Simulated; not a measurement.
# NiSb (Breithauptite): further runs on the relaxed cell

The task, for NiSb (Breithauptite): relax it again with other functionals.

Computed with an electronic-structure code (DFT PBE, scalar-relativistic, plane waves, PAW, unless a step's input says otherwise).

1 further run of the same task is left out (set aside as unsound or not needed).

## (1) Starting point

The structure is hexagonal, space group P6_3/mmc (No. 194). Conventional cell: a = 3.976 Å, b = 3.976 Å, c = 5.157 Å, α = 90.00°, β = 90.00°, γ = 120.00°. Around Ni (site symmetry -3m) lie 2 Ni at 2.58 Å and 6 Sb at 2.63 Å. Sb (site symmetry -6m2) has 6 Ni at 2.63 Å as nearest neighbours.

Coordinates:

```
CELL_PARAMETERS angstrom
3.97566 0.00000 0.00000
-1.98783 3.44302 0.00000
0.00000 0.00000 5.15685
ATOMIC_POSITIONS crystal
Ni 0.00000 0.00000 0.00000
Ni 0.00000 0.00000 0.50000
Sb 0.33333 0.66667 0.25000
Sb 0.66667 0.33333 0.75000
```

It is the result of an earlier relaxation at this level (volume 17.65 Å³/atom; gap on the mesh: none (metal)).

## (2) The cell under PBEsol

input.yaml

```yaml
crystal:
  lattice:
    - [3.9756619058, 0.0, 0.0]
    - [-1.9878309529, 3.4430242072, 0.0]
    - [0.0, 0.0, 5.1568483242]
  atoms:
    - { symbol: Ni, position: [0.0, 0.0, 0.0] }
    - { symbol: Ni, position: [0.0, 0.0, 0.5] }
    - { symbol: Sb, position: [0.3333333333, 0.6666666667, 0.25] }
    - { symbol: Sb, position: [0.6666666667, 0.3333333333, 0.75] }
basis:
  ecutwfc: 420
kpoints:
  mp_grid: { grid: [12, 12, 8] }
hamiltonian:
  xc: pbesol
scf:
  occupations: { method: gaussian, width: 0.1 }
output:
  forces: true
  stress: true
  eigenvalues: true
relax:
  adjacent_minimum: "off"
  f_tol: 0.005
  max_steps: 50
  cell: { stress_tol: 0.05 }
```

Run with:

```bash
> dft run input.yaml --threads 1 --pin off --max-ram 2560MiB --backend cpu --events-out ev --progress --plain --runs-dir out
```

Output:

```text
Warning: RAYON_NUM_THREADS=1 ignored (pool sized by the plan → 1); use --threads N
Engine: dft, aarch64-unknown-linux-gnu
Pseudopotentials: kind: paw
Pseudopotential: Ni, paw, valence charge 18, recommended cutoff 420 eV (normal), Ni.paw
Pseudopotential: Sb, paw, valence charge 15, recommended cutoff 420 eV (normal), Sb.paw
Functional definition: PBEsol
  exchange = pbesol_x
  correlation = pbesol_c
Crystal: 4 atoms, lattice volume = 70.588 Å³
Basis set: ecut = 420 eV, 1409 PW (Γ), exchange–correlation on 54×54×72 points (8 copies of the dense FFT grid, shifted against one another)
Bands: 40, of which v1, the nominal top of the filled ones, is band 33 counted from 1 (32 counted from 0)
Symmetry: 24 space group operations
Space group: P63/mmc (ITA 194), of the structure as read, at distance tolerance 4.1e-5 Å
k-points: 95 of 1152
Non-local potential: Ni, projectors of the file, l = 0: 3, l = 1: 2, l = 2: 3, l = 3: 1
Non-local potential: Sb, projectors of the file, l = 0: 2, l = 1: 2, l = 2: 2, l = 3: 2
PAW form: soft (Blöchl's): semilocal exchange-correlation on the pseudo side does not see the compensation charge
PAW frozen core: Ni, regenerated for the run's functional, and the local potential with it (the file was generated under x = pbe(κ = 0.804, μ = 0.2195149727645171), c = pbe(β = 0.06672455060314922))
PAW frozen core: Sb, regenerated for the run's functional, and the local potential with it (the file was generated under x = pbe(κ = 0.804, μ = 0.2195149727645171), c = pbe(β = 0.06672455060314922))
PAW one-centre angular grid: Ni, 590 points (default); XC on 64 Gauss nodes
PAW one-centre angular grid: Sb, 590 points (default); XC on 64 Gauss nodes
Initial density: superposition of atomic densities (neutral atoms: chi_scale 0, normalization atom), corrected by the library's trained network
Initial wavefunctions: pseudopotential atomic-orbital guess
Functional: x = pbesol(κ = 0.804, μ = 0.12345679012345678), c = pbesol(β = 0.046)
SCF iter   1: F=—  HF=-24427.314092 eV  |F-HF|=—  |Δ(HF+E_count)|=         —  Δρ=1.39e-2  dr2=7.96e-2  ethr=1.77e-3  ⟨swp⟩=6.5  Hψ=14996  notcnv=0  defer=3
preconditioner: auto → Kerker (q_TF=auto, 2.698 Å⁻¹)  [metal: Δε(μ)=0.019 eV  Ē_g=17.888 eV  σ=0.100 eV  W_gap=0.11  n_scr=22 (ndim 8)  ℏωp=31.3 eV  f_vac=0.008  D(μ)=1.97/eV (n_scr^D=20)]
SCF iter   2: F=—  HF=-24427.303716 eV  |F-HF|=—  |Δ(HF+E_count)|=   1.04e-2  Δρ=4.03e-3  dr2=6.97e-3  ethr=1.21e-4  ⟨swp⟩=2.7  Hψ=7050  notcnv=0  defer=77
SCF iter   3: F=—  HF=-24427.303006 eV  |F-HF|=—  |Δ(HF+E_count)|=   7.11e-4  Δρ=1.00e-3  dr2=5.85e-4  ethr=1.06e-5  ⟨swp⟩=1.3  Hψ=3845  notcnv=0  defer=77
SCF iter   4: F=—  HF=-24427.302948 eV  |F-HF|=—  |Δ(HF+E_count)|=   5.76e-5  Δρ=1.58e-4  dr2=2.18e-5  ethr=8.87e-7  ⟨swp⟩=2.1  Hψ=4502  notcnv=0  defer=77
SCF iter   5: F=—  HF=-24427.302949 eV  |F-HF|=—  |Δ(HF+E_count)|=   4.94e-7  Δρ=7.24e-5  dr2=5.49e-6  ethr=3.30e-8  ⟨swp⟩=2.3  Hψ=5798  notcnv=0  defer=77
SCF iter   6: F=—  HF=-24427.302949 eV  |F-HF|=—  |Δ(HF+E_count)|=   4.09e-7  Δρ=2.96e-5  dr2=7.57e-7  ethr=8.32e-9  ⟨swp⟩=2.0  Hψ=4042  notcnv=0  defer=77
SCF iter   7: F=-24427.302949 eV  HF=-24427.302949 eV  |F-HF|=9.22e-9  |Δ(HF+E_count)|=   1.78e-8  Δρ=7.17e-6  dr2=2.74e-8  ethr=1.52e-10  ⟨swp⟩=7.5  Hψ=19535  notcnv=0
SCF 1 converged in 7 iterations: F = -24427.302949 eV  dr2 = 2.74e-8
relax step   1: F+E_penalty+E_count = -24427.30294898 eV  Δ(F+E_penalty+E_count) = +0.000e0 eV  max|allowed force component| = 2.776e-17 eV/Å  Δτ_max = 0.0000 Å  P = -5.484 GPa  Ω = 70.588 Å³  (7 SCF iters, dr2 threshold 1.00e-7 eV, accepted)
Crystal: 4 atoms, lattice volume = 66.422 Å³
Basis set: ecut = 420 eV, 1301 PW (Γ), exchange–correlation on 54×54×72 points (8 copies of the dense FFT grid, shifted against one another)
Initial density: handed on by an earlier stage of this run
Initial wavefunctions: those handed on with the density
iter 1 solved again at ethr=9.59e-5 eV; its pass at ethr=3.10e-3 eV (dr2=6.33e-2 eV) is discarded
SCF iter   1: F=—  HF=-24427.368249 eV  |F-HF|=—  |Δ(HF+E_count)|=         —  Δρ=8.16e-3  dr2=6.38e-2  ethr=9.59e-5  ⟨swp⟩=1.1  Hψ=17536  notcnv=0
preconditioner: auto → Kerker (q_TF=auto, 2.725 Å⁻¹)  [metal: Δε(μ)=0.023 eV  Ē_g=18.258 eV  σ=0.100 eV  W_gap=0.13  n_scr=22 (ndim 8)  ℏωp=32.2 eV  f_vac=0.001  D(μ)=1.39/eV (n_scr^D=8)]
SCF iter   2: F=—  HF=-24427.361910 eV  |F-HF|=—  |Δ(HF+E_count)|=   6.34e-3  Δρ=3.93e-3  dr2=2.09e-2  ethr=9.59e-5  ⟨swp⟩=1.0  Hψ=3800  notcnv=0
SCF iter   3: F=—  HF=-24427.357633 eV  |F-HF|=—  |Δ(HF+E_count)|=   4.28e-3  Δρ=1.78e-3  dr2=3.01e-3  ethr=3.17e-5  ⟨swp⟩=1.3  Hψ=3843  notcnv=0
SCF iter   4: F=—  HF=-24427.357242 eV  |F-HF|=—  |Δ(HF+E_count)|=   3.91e-4  Δρ=5.99e-4  dr2=1.71e-4  ethr=4.57e-6  ⟨swp⟩=2.0  Hψ=4586  notcnv=0
SCF iter   5: F=—  HF=-24427.357251 eV  |F-HF|=—  |Δ(HF+E_count)|=   8.49e-6  Δρ=1.18e-4  dr2=1.28e-5  ethr=2.59e-7  ⟨swp⟩=2.0  Hψ=4943  notcnv=0
SCF iter   6: F=—  HF=-24427.357251 eV  |F-HF|=—  |Δ(HF+E_count)|=   2.28e-7  Δρ=5.22e-5  dr2=2.69e-6  ethr=1.93e-8  ⟨swp⟩=2.2  Hψ=5749  notcnv=0
SCF iter   7: F=—  HF=-24427.357251 eV  |F-HF|=—  |Δ(HF+E_count)|=   1.97e-8  Δρ=2.23e-5  dr2=4.25e-7  ethr=4.07e-9  ⟨swp⟩=2.3  Hψ=5252  notcnv=0
SCF iter   8: F=-24427.357251 eV  HF=-24427.357251 eV  |F-HF|=3.62e-9  |Δ(HF+E_count)|=   4.25e-8  Δρ=4.35e-6  dr2=8.83e-9  ethr=6.06e-10  ⟨swp⟩=4.4  Hψ=13221  notcnv=0
SCF 2 converged in 8 iterations: F = -24427.357251 eV  dr2 = 8.83e-9
relax step   2: F+E_penalty+E_count = -24427.35725108 eV  Δ(F+E_penalty+E_count) = -5.430e-2 eV  max|allowed force component| = 4.163e-17 eV/Å  Δτ_max = 0.0000 Å  P = +1.839 GPa  Ω = 66.422 Å³  energy of the carried Pulay correction = +1.589e-3 eV  (8 SCF iters, dr2 threshold 4.00e-7 eV, accepted)
Crystal: 4 atoms, lattice volume = 67.425 Å³
Basis set: ecut = 420 eV, 1337 PW (Γ), exchange–correlation on 54×54×72 points (8 copies of the dense FFT grid, shifted against one another)
iter 1 solved again at ethr=7.04e-6 eV; its pass at ethr=3.10e-3 eV (dr2=4.64e-3 eV) is discarded
SCF iter   1: F=—  HF=-24427.363284 eV  |F-HF|=—  |Δ(HF+E_count)|=         —  Δρ=2.28e-3  dr2=4.49e-3  ethr=7.04e-6  ⟨swp⟩=1.7  Hψ=17518  notcnv=0
preconditioner: auto → Kerker (q_TF=auto, 2.719 Å⁻¹)  [metal: Δε(μ)=0.005 eV  Ē_g=18.193 eV  σ=0.100 eV  W_gap=0.03  n_scr=22 (ndim 8)  ℏωp=32.0 eV  f_vac=0.004  D(μ)=1.72/eV (n_scr^D=8)]
SCF iter   2: F=—  HF=-24427.362880 eV  |F-HF|=—  |Δ(HF+E_count)|=   4.03e-4  Δρ=1.07e-3  dr2=1.41e-3  ethr=6.80e-6  ⟨swp⟩=1.0  Hψ=3800  notcnv=0
SCF iter   3: F=—  HF=-24427.362620 eV  |F-HF|=—  |Δ(HF+E_count)|=   2.61e-4  Δρ=4.55e-4  dr2=2.05e-4  ethr=2.14e-6  ⟨swp⟩=1.1  Hψ=3805  notcnv=0
SCF iter   4: F=—  HF=-24427.362596 eV  |F-HF|=—  |Δ(HF+E_count)|=   2.35e-5  Δρ=1.44e-4  dr2=9.92e-6  ethr=3.11e-7  ⟨swp⟩=2.0  Hψ=4502  notcnv=0
SCF iter   5: F=—  HF=-24427.362596 eV  |F-HF|=—  |Δ(HF+E_count)|=   3.87e-7  Δρ=2.91e-5  dr2=8.04e-7  ethr=1.50e-8  ⟨swp⟩=2.0  Hψ=4679  notcnv=0
SCF iter   6: F=-24427.362596 eV  HF=-24427.362597 eV  |F-HF|=1.74e-8  |Δ(HF+E_count)|=   5.64e-8  Δρ=1.31e-5  dr2=1.70e-7  ethr=6.06e-10  ⟨swp⟩=5.1  Hψ=15358  notcnv=0
SCF 3 converged in 6 iterations: F = -24427.362596 eV  dr2 = 1.70e-7
relax step   3: F+E_penalty+E_count = -24427.36259649 eV  Δ(F+E_penalty+E_count) = -5.345e-3 eV  max|allowed force component| = 5.551e-17 eV/Å  Δτ_max = 0.0000 Å  P = -0.183 GPa  Ω = 67.425 Å³  energy of the carried Pulay correction = +1.198e-3 eV  (6 SCF iters, dr2 threshold 4.00e-7 eV, accepted)
Crystal: 4 atoms, lattice volume = 67.332 Å³
iter 1 solved again at ethr=4.23e-8 eV; its pass at ethr=3.10e-3 eV (dr2=2.79e-5 eV) is discarded
SCF iter   1: F=—  HF=-24427.362720 eV  |F-HF|=—  |Δ(HF+E_count)|=         —  Δρ=1.87e-4  dr2=3.51e-5  ethr=4.23e-8  ⟨swp⟩=2.1  Hψ=16492  notcnv=0
preconditioner: auto → Kerker (q_TF=auto, 2.719 Å⁻¹)  [metal: Δε(μ)=0.007 eV  Ē_g=18.195 eV  σ=0.100 eV  W_gap=0.04  n_scr=22 (ndim 8)  ℏωp=32.0 eV  f_vac=0.004  D(μ)=1.66/eV (n_scr^D=8)]
SCF iter   2: F=—  HF=-24427.362713 eV  |F-HF|=—  |Δ(HF+E_count)|=   7.03e-6  Δρ=1.03e-4  dr2=1.36e-5  ethr=4.23e-8  ⟨swp⟩=1.0  Hψ=3800  notcnv=0
SCF iter   3: F=—  HF=-24427.362709 eV  |F-HF|=—  |Δ(HF+E_count)|=   3.47e-6  Δρ=3.89e-5  dr2=1.30e-6  ethr=2.06e-8  ⟨swp⟩=2.1  Hψ=4506  notcnv=0
iter 4 did not close the SCF: its close was put off for the readings that it lacked (scf_convergence_deferred on its scf_iter line)
SCF iter   4: F=-24427.362709 eV  HF=-24427.362709 eV  |F-HF|=1.40e-8  |Δ(HF+E_count)|=   2.08e-7  Δρ=1.15e-5  dr2=4.89e-8  ethr=1.96e-9  ⟨swp⟩=2.0  Hψ=4379  notcnv=0
iter 5 did not close the SCF: its close was put off for the readings that it lacked (scf_convergence_deferred on its scf_iter line)
SCF iter   5: F=-24427.362709 eV  HF=-24427.362709 eV  |F-HF|=7.28e-11  |Δ(HF+E_count)|=  7.20e-10  Δρ=2.18e-6  dr2=3.92e-9  ethr=7.40e-11  ⟨swp⟩=2.0  Hψ=5306  notcnv=0
SCF iter   6: F=-24427.362709 eV  HF=-24427.362709 eV  |F-HF|=5.09e-11  |Δ(HF+E_count)|=  4.00e-10  Δρ=9.13e-7  dr2=7.37e-10  ethr=5.94e-12  ⟨swp⟩=1.8  Hψ=11410  notcnv=0
SCF 4 converged in 6 iterations: F = -24427.362709 eV  dr2 = 7.37e-10
relax step   4: F+E_penalty+E_count = -24427.36270892 eV  Δ(F+E_penalty+E_count) = -1.124e-4 eV  max|allowed force component| = 8.327e-17 eV/Å  Δτ_max = 0.0000 Å  P = -0.002 GPa  Ω = 67.332 Å³  energy of the carried Pulay correction = +1.235e-3 eV  (6 SCF iters, dr2 threshold 1.90e-7 eV, accepted)
Initial wavefunctions: pseudopotential atomic-orbital guess (no wavefunctions were taken with the density)
iter 1 solved again at ethr=1.09e-7 eV; its pass at ethr=3.10e-3 eV (dr2=7.19e-5 eV) is discarded
SCF iter   1: F=—  HF=-24427.361317 eV  |F-HF|=—  |Δ(HF+E_count)|=         —  Δρ=6.53e-5  dr2=3.56e-7  ethr=1.09e-7  ⟨swp⟩=3.1  Hψ=25696  notcnv=0
preconditioner: auto → Kerker (q_TF=auto, 2.719 Å⁻¹)  [metal: Δε(μ)=0.007 eV  Ē_g=18.196 eV  σ=0.100 eV  W_gap=0.04  n_scr=22 (ndim 8)  ℏωp=32.0 eV  f_vac=0.004  D(μ)=1.67/eV (n_scr^D=8)]
SCF iter   2: F=—  HF=-24427.361316 eV  |F-HF|=—  |Δ(HF+E_count)|=   8.04e-7  Δρ=4.77e-5  dr2=7.36e-7  ethr=5.39e-10  ⟨swp⟩=2.0  Hψ=6937  notcnv=0
SCF iter   3: F=—  HF=-24427.361316 eV  |F-HF|=—  |Δ(HF+E_count)|=   4.05e-8  Δρ=1.39e-5  dr2=7.37e-8  ethr=5.39e-10  ⟨swp⟩=2.0  Hψ=5175  notcnv=0
SCF iter   4: F=—  HF=-24427.361316 eV  |F-HF|=—  |Δ(HF+E_count)|=   4.15e-9  Δρ=1.63e-6  dr2=4.47e-10  ethr=1.12e-10  ⟨swp⟩=2.0  Hψ=4844  notcnv=0
iter 5 did not close the SCF: its close was put off for the readings that it lacked (scf_convergence_deferred on its scf_iter line)
SCF iter   5: F=-24427.361316 eV  HF=-24427.361316 eV  |F-HF|=2.18e-11  |Δ(HF+E_count)|=   1.20e-9  Δρ=3.56e-7  dr2=3.03e-11  ethr=1.00e-12  ⟨swp⟩=2.0  Hψ=6931  notcnv=0
SCF iter   6: F=-24427.361316 eV  HF=-24427.361316 eV  |F-HF|=0.00e0  |Δ(HF+E_count)|=  1.46e-11  Δρ=7.87e-8  dr2=3.89e-12  ethr=1.00e-12  ⟨swp⟩=3.1  Hψ=12690  notcnv=0
SCF 5 converged in 6 iterations: F = -24427.361316 eV  dr2 = 3.89e-12
relax step   5: F+E_penalty+E_count = -24427.36131574 eV  Δ(F+E_penalty+E_count) = +1.393e-3 eV  max|allowed force component| = 9.136e-17 eV/Å  Δτ_max = 0.0000 Å  P = +0.014 GPa  Ω = 67.332 Å³  stress off target by 1.86e-2 GPa  SCF on the basis re-selected at this cell (its energy is not comparable with the rows above)  (6 SCF iters)
basis re-selected at this cell: Δ(F+E_penalty+E_count) = +1.393e-3 eV, ΔP = +0.015 GPa vs the last step (what re-selecting the basis moved, of the pressure what is left beyond the Pulay correction that the steps carried, after the strain that the cell walked since its last selection, with what the two solves' SCF thresholds leave and, on support functions, any second-order correction that the steps lacked; it is no measure of the basis error at this ecutwfc). This SCF's stress stands 1.86e-2 GPa from its target on what of the cell is left free (relax.cell.stress_tol is 5.00e-2 GPa) and its largest allowed force component is 9.14e-17 eV/Å (relax.f_tol is 5.00e-3 eV/Å): within both
SCF converged after 6 iterations
Free energy (F): -24427.361316 eV
Harris-Foulkes:  -24427.361316 eV  (|F-HF|=0.00e0)
Internal energy: -24427.352960 eV  (E = F + TS)
E sigma→0 (E₀):  -24427.357138 eV
Entropy (-TS):   -0.008356 eV (-2.089 meV/atom)
Fermi energy:    15.490184 eV
--- Per-component energies (eV) ---
  E_band       = -849.302817
  E_kinetic    = 990.906088
  E_local      = -11009.693767  (includes V_loc(G=0)·N_el)
  E_nonlocal   = 2013.054425
  E_hartree    = 4814.882687
  E_xc         = -446.639825
  E_vxc        = -415.714963  (∫ρ·V_xc dr)
  E_paw        = -12201.664934  (= ΣΔE_a)
  E_vpaw       = -2057.620860  (= ΣTr[D̂ρ^β])
  E_aug_tail   = 0.000919  (compensation charges beyond the density's cutoff)
  E_ewald      = -8589.256845
  E_core_change = 1.058292  (= ΣΔE_core)
  E_smearing   = -0.008356  (= −TS)
  E_closure    = 0.000000  (closes the sum)
  Σ components = -24427.361316   (vs F -24427.361316, Δ=0.00e0)
--- Forces (eV/Å), atoms counted from 1 ---
  atom   1  Ni     0.00000000    -0.00000000     0.00000000
  atom   2  Ni     0.00000000    -0.00000000     0.00000000
  atom   3  Sb    -0.00000000    -0.00000000     0.00000000
  atom   4  Sb     0.00000000     0.00000000     0.00000000
  max |Σ_I F_I| component: 1.85e-17 eV/Å
--- Stress (GPa, compression-positive) ---
        0.018604       0.000000       0.000000
        0.000000       0.018604      -0.000000
        0.000000      -0.000000       0.003527
  P = ⅓ Tr σ = 0.0136 GPa (0.136 kbar)
--- Band table (eV; the first three rows and the last of 95) ---
  k-point 0: bands = ["-87.5540", "-87.5449", "-48.1406", "-48.1406", "-48.1312", "-48.1312", "-48.1231", "-48.0244", "-13.7288", "-13.7288", "-13.7066", "-13.6872", "-13.6688", "-13.6688", "-13.6687", "-13.6687", "-13.6629", "-13.6629", "2.2956", "7.0169", "9.1047", "11.4151", "11.4151", "12.1887", "12.8185", "12.8185", "13.3055", "13.3055", "14.1282", "14.1282", "15.4850", "16.0067", "16.0067", "17.9760", "17.9760", "18.5238", "19.5847", "20.8259", "21.9545", "21.9545"]
  k-point 1: bands = ["-87.5537", "-87.5453", "-48.1402", "-48.1402", "-48.1316", "-48.1316", "-48.1194", "-48.0281", "-13.7276", "-13.7276", "-13.7058", "-13.6878", "-13.6760", "-13.6760", "-13.6675", "-13.6675", "-13.6582", "-13.6582", "2.3872", "6.4289", "9.7819", "11.4697", "11.4697", "12.2460", "12.8547", "12.8547", "13.2120", "13.2120", "14.0144", "14.0144", "15.3982", "16.2000", "16.2000", "17.9691", "17.9691", "18.6889", "19.1005", "20.9640", "21.7580", "21.7580"]
  k-point 2: bands = ["-87.5527", "-87.5463", "-48.1392", "-48.1392", "-48.1326", "-48.1326", "-48.1087", "-48.0389", "-13.7239", "-13.7239", "-13.7034", "-13.6897", "-13.6869", "-13.6869", "-13.6641", "-13.6641", "-13.6545", "-13.6545", "2.6609", "5.4526", "10.9801", "11.6301", "11.6301", "12.4001", "12.9496", "12.9496", "12.9596", "12.9596", "13.7872", "13.7872", "15.2226", "16.6436", "16.6436", "17.9332", "17.9332", "18.0642", "19.1538", "21.1476", "21.3906", "21.3906"]
  k-point 94: bands = ["-87.5495", "-87.5495", "-48.1363", "-48.1363", "-48.1361", "-48.1361", "-48.0738", "-48.0738", "-13.7176", "-13.7176", "-13.7009", "-13.7009", "-13.6690", "-13.6690", "-13.6596", "-13.6596", "-13.6596", "-13.6596", "5.8135", "5.8135", "9.7327", "9.7327", "10.2406", "10.2406", "12.6396", "12.6396", "13.3428", "13.3428", "13.4190", "13.4190", "14.0191", "14.0191", "14.1654", "14.1654", "19.8550", "19.8550", "22.9776", "22.9776", "23.4138", "23.4138"]
--- Relaxed structure (4 steps of the walk, 4 accepted, 1 SCFs on fresh bases) ---
  F+E_penalty+E_count = -24427.36131574 eV   max|allowed force component| = 9.136e-17 eV/Å   (the final SCF, on the basis selected at the relaxed cell)
  cell:  # Å, volume = 67.3316 Å³
    - [3.9157847642966326, 0.0, 0.0]
    - [-1.9578923821483163, 3.3911690816329445, 0.0]
    - [0.0, 0.0, 5.0704979390143645]
  atoms:
    - { symbol: Ni, position: [-2.1953753264425373e-34, -2.488038242791884e-34, 0.0] }
    - { symbol: Ni, position: [-3.4275629759102354e-34, -4.86536752396071e-34, 0.5] }
    - { symbol: Sb, position: [0.3333333333333334, 0.666666666666667, 0.25] }
    - { symbol: Sb, position: [0.6666666666666669, 0.3333333333333334, 0.7500000000000001] }
```

Wall time 2.2 min (1 thread of Arm Neoverse N1, shared host); peak memory 0.49 GiB.

The steps of the relaxation:

| step | E - E(step 1) (eV/cell) | largest force component (eV/Å) | pressure (GPa) | volume (Å³) |
| --- | --- | --- | --- | --- |
| 1 | 0.0000 | 0.0000 | -5.48 | 70.59 |
| 2 | -0.0543 | 0.0000 | 1.84 | 66.42 |
| 3 | -0.0596 | 0.0000 | -0.18 | 67.43 |
| 4 | -0.0598 | 0.0000 | 0.00 | 67.33 |
| 5 | -0.0584 | 0.0000 | 0.01 | 67.33 |

Step 1 is the start. Step 5 repeats the geometry before it on a plane-wave basis chosen anew for that cell, so its energy need not be comparable with the rows above.

|  | before | after | change |
| --- | --- | --- | --- |
| a (Å) | 3.976 | 3.916 | -1.5 % |
| b (Å) | 3.976 | 3.916 | -1.5 % |
| c (Å) | 5.157 | 5.070 | -1.7 % |
| volume (Å³/atom) | 17.65 | 16.83 | -4.6 % |
| shortest distance (Å) | 2.578 | 2.535 | -1.7 % |
| space group (0.01 Å) | P6_3/mmc | P6_3/mmc | same |

Forces and stress were held to the start's 24 operations: a distortion of lower symmetry was not tested.

(Part 1 of 4 ends here.)
